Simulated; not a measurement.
# Rb3AuC: a trial structure relaxed

Where does this trial cell of Rb3AuC go when cell and atoms are let free?

Program: an electronic-structure code. Level of theory: DFT PBE, scalar-relativistic, plane waves, PAW. These are calculated values, not measurements.

1 further run of the same task is left out (it didn't finish).

## Step 1: Starting point

Symmetry: Pm-3m, No. 221, cubic system. Conventional cell: a = 5.186 Å, b = 5.186 Å, c = 5.186 Å, α = 90.00°, β = 90.00°, γ = 90.00°. Rb (site symmetry 4/mmm) has 2 C at 2.59 Å as nearest neighbours. C (site symmetry m-3m) has 6 Rb at 2.59 Å as nearest neighbours. Au (site symmetry m-3m) is surrounded by 12 Rb at 3.67 Å.

As a file:

```xyz
5
Lattice="5.1856 0.0000 0.0000 0.0000 5.1856 0.0000 0.0000 0.0000 5.1856" Properties=species:S:1:pos:R:3 pbc="T T T"
Rb    2.5928    2.5928    0.0000
Rb    2.5928    0.0000    2.5928
Rb    0.0000    2.5928    2.5928
C     2.5928    2.5928    2.5928
Au    0.0000    0.0000    0.0000
```

A structure generator made this guess: species swapped into a database cell of BaRuO3 (Pm-3m, No. 221), with Au on the Ba sites, C on the Ru sites and Rb on the O sites. Its size is a rough estimate.

## Step 2: Probe: one point on a coarse mesh

Input file input.yaml:

```yaml
crystal:
  lattice:
    - [5.18563693, 0.0, 0.0]
    - [0.0, 5.18563693, 0.0]
    - [0.0, 0.0, 5.18563693]
  atoms:
    - { symbol: Rb, position: [0.5, 0.5, 0.0] }
    - { symbol: Rb, position: [0.5, 0.0, 0.5] }
    - { symbol: Rb, position: [0.0, 0.5, 0.5] }
    - { symbol: C, position: [0.5, 0.5, 0.5] }
    - { symbol: Au, position: [0.0, 0.0, 0.0] }
basis:
  ecutwfc: 420
kpoints:
  mp_grid: { grid: [4, 4, 4] }
hamiltonian:
  xc: pbe
scf:
  occupations: { method: gaussian, width: 0.1 }
  lower_state_search: "off"
output:
  forces: true
  stress: true
  eigenvalues: true
```

The run is started by

```console
$ dft run input.yaml --threads 1 --pin off --max-ram 2048MiB --backend cpu --events-out ev --progress --plain --runs-dir out
```

The log of the run, cut to the lines that bear on the results:

```text
[...]
SCF converged after 8 iterations
Free energy (F): -23196.795468 eV
[...]
E sigma→0 (E₀):  -23196.784986 eV
Entropy (-TS):   -0.020963 eV (-4.193 meV/atom)
Fermi energy:    8.072514 eV
[...]
--- Forces (eV/Å), atoms counted from 1 ---
  atom   1  Rb    -0.00000000    -0.00000000     0.00000000
  atom   2  Rb     0.00000000     0.00000000    -0.00000000
  atom   3  Rb     0.00000000     0.00000000    -0.00000000
  atom   4  C      0.00000000     0.00000000     0.00000000
  atom   5  Au    -0.00000000    -0.00000000     0.00000000
[...]
--- Stress (GPa, compression-positive) ---
        8.598477      -0.000000       0.000000
       -0.000000       8.598477       0.000000
        0.000000       0.000000       8.598477
  P = ⅓ Tr σ = 8.5985 GPa (85.985 kbar)
--- Band table (eV; the first three rows and the last of 10) ---
[...]
```

Run time: 5 s. Hardware: 1 thread of Arm Neoverse N1, shared host; peak memory 0.36 GiB.

Read-out: pressure 8.6 GPa, largest force 0.00 eV/Å, gap on this mesh none (metal). A cheap, loose relaxation comes first.

[end of part 1 of 3]
